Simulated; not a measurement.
# TiB2: response to strain

TiB2 is deformed so: equal xx and yy strain of -1 %. What stress and forces result, by LAPW, PAW and all-electron datasets made for the crystal?

Program: an electronic-structure code. Level of theory: DFT PBEsol, scalar-relativistic. These are calculated values, not measurements.

## (1) The starting structure

Symmetry: P6/mmm, No. 191, hexagonal system. Conventional cell: a = 3.029 Å, b = 3.029 Å, c = 3.228 Å, α = 90.00°, β = 90.00°, γ = 120.00°. Ti (site symmetry 6/mmm) has 12 B at 2.38 Å in its first shell of neighbours. Around B (site symmetry -6m2) lie 3 B at 1.75 Å and 6 Ti at 2.38 Å.

Structure file:

```cif
data_structure
_symmetry_space_group_name_H-M 'P6/mmm'
_symmetry_Int_Tables_number 191
_cell_length_a 3.0292
_cell_length_b 3.0292
_cell_length_c 3.2284
_cell_angle_alpha 90.000
_cell_angle_beta 90.000
_cell_angle_gamma 120.000
_cell_volume 25.66
loop_
_atom_site_label
_atom_site_type_symbol
_atom_site_symmetry_multiplicity
_atom_site_Wyckoff_symbol
_atom_site_fract_x
_atom_site_fract_y
_atom_site_fract_z
_atom_site_occupancy
Ti1 Ti 1 a 0.00000 0.00000 0.00000 1
B1 B 2 d 0.33333 0.66667 0.50000 1
```

The file gives the conventional cell by its symmetry; the runs use the cell typed in the input.

Atoms are numbered in the order of the input: Ti1, B2, B3.

## (2) After the deformation

Space group P6/mmm before, P6/mmm after.

## (3) LAPW, all electrons

The input, input.yaml:

```yaml
crystal:
  lattice:
    - [2.9989062196, 0.0, 0.0]
    - [-1.4994531098, 2.5971289697, 0.0]
    - [0.0, 0.0, 3.2284]
  atoms:
    - { symbol: Ti, position: [0.0, 0.0, 0.0] }
    - { symbol: B, position: [0.3333333333, 0.6666666667, 0.5] }
    - { symbol: B, position: [0.6666666667, 0.3333333333, 0.5] }
kpoints:
  mp_grid: { grid: [14, 14, 11] }
  band_path:
    path:
      - [0.0, 0.0, 0.0]
      - [0.5, 0.0, 0.0]
      - [0.3333333333, 0.3333333333, 0.0]
      - [0.0, 0.0, 0.0]
      - [0.0, 0.0, 0.5]
      - [0.5, 0.0, 0.5]
      - [0.3333333333, 0.3333333333, 0.5]
      - [0.0, 0.0, 0.5]
      - [0.5, 0.0, 0.5]
    npoints: 5
scf:
  occupations: { method: fermi_dirac, width: 0.03 }
hamiltonian:
  xc: pbesol
  pseudopotentials: { kind: all_electron, lapw: { basis_error: 0.001 } }
output:
  forces: true
  stress: true
  eigenvalues: true
```

On the command line:

```console
dft run input.yaml --threads 1 --pin off --max-ram 4096MiB --backend cpu --events-out ev --progress --plain --runs-dir out
```

Standard output, cut to the lines that bear on the results:

```text
LAPW: plane waves up to 9.122 Å⁻¹, error target 1.0e-3 eV per atom; small_component_spin mean_spin; B in spheres of 0.866 Å, 5 of its electrons in bands, Dirac shells []; Ti in spheres of 1.227 Å, 18 of its electrons in bands, Dirac shells []
[...]
Pseudopotentials: kind: all_electron
Pseudopotential: Ti, LAPW, valence charge 18, Koelling and Harmon's equation, gaussian nucleus
Pseudopotential: B, LAPW, valence charge 5, Koelling and Harmon's equation, gaussian nucleus
Functional definition: PBEsol
[...]
Crystal: 3 atoms, lattice volume = 25.145 Å³
Basis set: ecut = 317.0298081766388 eV, 327 PW (Γ), exchange–correlation at level 2
Bands: 18, of which v1, the nominal top of the filled ones, is band 14 counted from 1 (13 counted from 0)
Symmetry: 24 space group operations
Space group: P6/mmm (ITA 191), of the structure as read, at distance tolerance 2.9e-5 Å
k-points: 144 of 2156
[...]
SCF iter   1: F=—  HF=-24558.713813 eV  |F-HF|=—  |Δ(HF+E_count)|=         —  Δρ=1.02e-1  dr2=4.59e0  ethr=1.64e-2  ⟨swp⟩=2.0  Hψ=16967  notcnv=0
[...]
the basis was enlarged: its passes take 55.9 KiB over the memory plan, 1 of 1 planned eigensolver slots
[...]
SCF iter   7: F=-24556.854586 eV  HF=-24556.854586 eV  |F-HF|=6.16e-8  |Δ(HF+E_count)|=   3.85e-7  Δρ=8.92e-6  dr2=3.28e-8  ethr=3.57e-9  ⟨swp⟩=3.0  Hψ=7423  notcnv=0
[...]
NSCF: frozen V_eff on 41 k-points
SCF converged after 7 iterations
Free energy (F): -24556.854586 eV
[...]
E sigma→0 (E₀):  -24556.854105 eV
Entropy (-TS):   -0.000962 eV (-0.321 meV/atom)
Fermi energy:    15.905203 eV
[...]
--- Forces (eV/Å), atoms counted from 1 ---
  atom   1  Ti     0.00000000     0.00000000     0.00000000
  atom   2  B     -0.00000000    -0.00000000     0.00000000
  atom   3  B      0.00000000     0.00000000     0.00000000
[...]
--- Stress (GPa, compression-positive) ---
        3.136488      -0.000000       0.000000
        0.000000       3.136488       0.000000
        0.000000       0.000000      -5.128272
  P = ⅓ Tr σ = 0.3816 GPa (3.816 kbar)
--- Band table (eV; the first three rows and the last of 144) ---
  k-point 0: bands = ["-422.1746", "-422.1347", "-422.1347", "-155.8826", "-155.8628", "-40.7665", "-17.2488", "-16.8983", "-16.8983", "2.2663", "13.2928", "13.2928", "13.4364", "13.6408", "17.8250", "17.8250", "19.5836", "19.5836"]
[...]
```

Wall time 23 s (1 thread of Arm Neoverse V1, shared host); peak memory 0.43 GiB.

Read from it: pressure 0.38 GPa; no gap.

## (4) PAW with frozen cores

The input, input.yaml:

```yaml
crystal:
  lattice:
    - [2.9989062196, 0.0, 0.0]
    - [-1.4994531098, 2.5971289697, 0.0]
    - [0.0, 0.0, 3.2284]
  atoms:
    - { symbol: Ti, position: [0.0, 0.0, 0.0] }
    - { symbol: B, position: [0.3333333333, 0.6666666667, 0.5] }
    - { symbol: B, position: [0.6666666667, 0.3333333333, 0.5] }
kpoints:
  mp_grid: { grid: [14, 14, 11] }
scf:
  occupations: { method: fermi_dirac, width: 0.03 }
hamiltonian:
  xc: pbesol
  pseudopotentials: { kind: paw }
output:
  forces: true
  stress: true
  eigenvalues: true
  efg: { contact_densities: true }
  write_density: true
  write_potential: true
  elf: true
  volumetric_format: npy
```

On the command line:

```console
dft run input.yaml --threads 1 --pin off --max-ram 4096MiB --backend cpu --events-out ev --progress --plain --runs-dir out
```

Standard output, cut to the lines that bear on the results:

```text
[...]
Pseudopotentials: kind: paw
Pseudopotential: Ti, paw, valence charge 12, recommended cutoff 420 eV (normal)
Pseudopotential: B, paw, valence charge 3, recommended cutoff 420 eV (normal)
[... 1 set-up line as earlier in the session ...]
[...]
Crystal: 3 atoms, lattice volume = 25.145 Å³
Basis set: ecut = 420 eV, 491 PW (Γ), exchange–correlation on 48×48×48 points (8 copies of the dense FFT grid, shifted against one another)
Bands: 13, of which v1, the nominal top of the filled ones, is band 9 counted from 1 (8 counted from 0)
[... 2 set-up lines as earlier in the session ...]
k-points: 144 of 2156
[...]
SCF iter   1: F=—  HF=-2782.618845 eV  |F-HF|=—  |Δ(HF+E_count)|=         —  Δρ=6.52e-3  dr2=8.59e-3  ethr=1.77e-3  ⟨swp⟩=4.4  Hψ=8821  notcnv=0
[...]
--- Stress (GPa, compression-positive) ---
        3.185330       0.000000       0.000000
        0.000000       3.185330       0.000000
        0.000000       0.000000      -5.137638
  P = ⅓ Tr σ = 0.4110 GPa (4.110 kbar)
--- PAW observables at the nuclei: V_zz in 10²¹ V/m², potentials from the cell's mean, atoms counted from 1 ---
  atom   1  Ti V_zz =    +2.242624   η = 0.0000   by run symmetry: allowed
            electrostatic potential = -2533.188742 V   contact ρ = 56636.785131 e/Å³
  atom   2  B  V_zz =    +0.339851   η = 0.0000   by run symmetry: allowed
            electrostatic potential = -331.883819 V   contact ρ = 481.550206 e/Å³
  atom   3  B  V_zz =    +0.339851   η = 0.0000   by run symmetry: allowed
            electrostatic potential = -331.883819 V   contact ρ = 481.550206 e/Å³
--- Band table (eV; the first three rows and the last of 144) ---
  k-point 0: bands = ["-41.2306", "-17.7127", "-17.3599", "-17.3599", "1.7998", "12.8284", "12.8284", "12.9712", "13.1754", "17.3595", "17.3595", "19.1189", "19.1189"]
[...]
```

It took 5.2 s on 1 thread of Arm Neoverse V1, shared host; peak memory 0.37 GiB.

This run gives: pressure 0.41 GPa; no gap; Vzz Ti1 2.24 (η = 0.00), B2 0.34 (η = 0.00) (10²¹ V/m²).

Density in a lattice plane of the grid's cell (edges 3.00 and 3.00 Å, at 0.500 of the third edge), which holds B.

Ten even steps from '0' (0.18 e/Å³) to '9' (0.85 e/Å³):
```
000112356799987643211000
001123567899987543210000
011234678999986543211000
123456788888876543211111
334567765557776543322222
456777642357887654333333
677887532468887655544455
789997544689988776666667
899998667899998887777888
999988778999999987788999
888877778889999876689999
776666667788998644579998
655444555678886423578877
433333345678875324677765
322222334567775556776543
111111234567888888765432
000011234568999987643211
000001234578999876532110
000011234678999765321100
000011345689998654311000
```
Columns run along the first of these edges and rows up along the second, over one cell in 24 and 20 even steps from the bottom left corner. Atoms in the plane (fractional): B at (0.33, 0.67), B at (0.67, 0.33).

ELF in the same plane.

Values, 12 rows by 12 columns:
```
0.21 0.30 0.46 0.61 0.72 0.76 0.76 0.72 0.63 0.46 0.30 0.22
0.34 0.46 0.54 0.53 0.44 0.41 0.48 0.57 0.57 0.47 0.35 0.30
0.54 0.61 0.53 0.26 0.07 0.08 0.29 0.56 0.63 0.55 0.47 0.46
0.73 0.72 0.44 0.07 0.01 0.07 0.44 0.71 0.73 0.63 0.57 0.63
0.83 0.76 0.41 0.08 0.07 0.39 0.74 0.82 0.71 0.56 0.57 0.72
0.86 0.76 0.48 0.29 0.44 0.74 0.84 0.74 0.44 0.29 0.48 0.76
0.83 0.72 0.57 0.56 0.71 0.82 0.74 0.39 0.07 0.08 0.41 0.76
0.73 0.63 0.57 0.63 0.73 0.71 0.44 0.07 0.01 0.07 0.44 0.72
0.54 0.46 0.47 0.55 0.63 0.56 0.29 0.08 0.07 0.26 0.53 0.61
0.34 0.30 0.35 0.47 0.57 0.57 0.48 0.41 0.44 0.53 0.54 0.46
0.21 0.22 0.30 0.46 0.63 0.72 0.76 0.76 0.72 0.61 0.46 0.30
0.16 0.21 0.34 0.54 0.73 0.83 0.86 0.83 0.73 0.54 0.34 0.21
```
Columns run along the first of these edges and rows up along the second, over one cell in 12 and 12 even steps from the bottom left corner. Atoms in the plane (fractional): B at (0.33, 0.67), B at (0.67, 0.33).

Both are smooth fields of the valence electrons: close to the nuclei they are not physical.

Maxima of ELF outside the ion cores: 0.86 on the B–B line, 0.9 Å from B.

## (5) All-electron PAW on datasets made for the crystal

Edit input.yaml of step 4 so:

```diff
@@ -15,3 +15,3 @@
   xc: pbesol
-  pseudopotentials: { kind: paw }
+  pseudopotentials: { kind: all_electron, datasets: crystal }
 output:
@@ -21,5 +21 @@
   efg: { contact_densities: true }
-  write_density: true
-  write_potential: true
-  elf: true
-  volumetric_format: npy
```

On the command line:

```console
dft run input.yaml --threads 1 --pin off --max-ram 4096MiB --backend cpu --events-out ev --progress --plain --runs-dir out
```

Standard output, cut to the lines that bear on the results:

```text
[...]
[... 1 set-up line as earlier in the session ...]
Pseudopotential: Ti, paw, valence charge 12, recommended cutoff 360 eV (normal), Koelling and Harmon's equation, gaussian nucleus
Pseudopotential: B, paw, valence charge 3, recommended cutoff 360 eV (normal), Koelling and Harmon's equation, gaussian nucleus
[... 1 set-up line as earlier in the session ...]
[...]
Crystal: 3 atoms, lattice volume = 25.145 Å³
Basis set: ecut = 360 eV, 393 PW (Γ), exchange–correlation on 40×40×40 points (8 copies of the dense FFT grid, shifted against one another)
Bands: 9, of which v1, the nominal top of the filled ones, is band 5 counted from 1 (4 counted from 0)
[... 2 set-up lines as earlier in the session ...]
k-points: 144 of 2156
[...]
--- Stress (GPa, compression-positive) ---
        3.134457       0.000000       0.000000
        0.000000       3.134457       0.000000
        0.000000       0.000000      -5.123867
  P = ⅓ Tr σ = 0.3817 GPa (3.817 kbar)
  It holds what live shells' own plane waves past their cutoff add
--- PAW observables at the nuclei: V_zz in 10²¹ V/m², potentials from the cell's mean, atoms counted from 1 ---
  atom   1  Ti V_zz =    +2.330862   η = 0.0000   by run symmetry: allowed
            electrostatic potential = -2531.709239 V   contact ρ = 56683.765119 e/Å³
  atom   2  B  V_zz =    +0.372465   η = 0.0000   by run symmetry: allowed
            electrostatic potential = -331.104829 V   contact ρ = 481.573797 e/Å³
  atom   3  B  V_zz =    +0.372465   η = 0.0000   by run symmetry: allowed
            electrostatic potential = -331.104829 V   contact ρ = 481.573797 e/Å³
--- Band table (eV; the first three rows and the last of 144) ---
  k-point 0: bands = ["2.2663", "13.2927", "13.2927", "13.4364", "13.6410", "17.8252", "17.8252"]
[...]
```

Wall time 15 s (1 thread of Arm Neoverse V1, shared host); peak memory 0.55 GiB.

Result: pressure 0.38 GPa; no gap; Vzz Ti1 2.33 (η = 0.00), B2 0.37 (η = 0.00) (10²¹ V/m²).

## (6) Side by side

Stress (GPa, compression positive):

```tsv
method	xx	yy	zz	yz	xz	xy
LAPW	3.14	3.14	-5.13	0.00	0.00	0.00
PAW	3.19	3.19	-5.14	0.00	0.00	0.00
crystal datasets	3.13	3.13	-5.12	0.00	0.00	0.00
```

| method | pressure (GPa) | Vzz Ti1 (10²¹ V/m²) | Vzz B2 (10²¹ V/m²) | SCF cycles, by the record's count |
| --- | --- | --- | --- | --- |
| LAPW | 0.38 | – | – | 7 |
| PAW | 0.41 | 2.24 | 0.34 | 6 |
| crystal datasets | 0.38 | 2.33 | 0.37 | 10 |

## (7) Summary of results

| quantity | value |
| --- | --- |
| pressure | LAPW 0.38, PAW 0.41, crystal datasets 0.38 GPa |
| largest shear or deviatoric stress (LAPW) | 5.51 GPa |

What this shows: The largest part of the stress beyond the pressure is 5.51 GPa in size, in the zz component; the atoms are carried along and not relaxed. No run of the undeformed cell stands beside it, so pressure and stress hold what the given cell had before the change, as far as its symmetry allows. PAW: stress within 0.05 GPa of LAPW. Crystal datasets: stress within 0.01 GPa of LAPW.
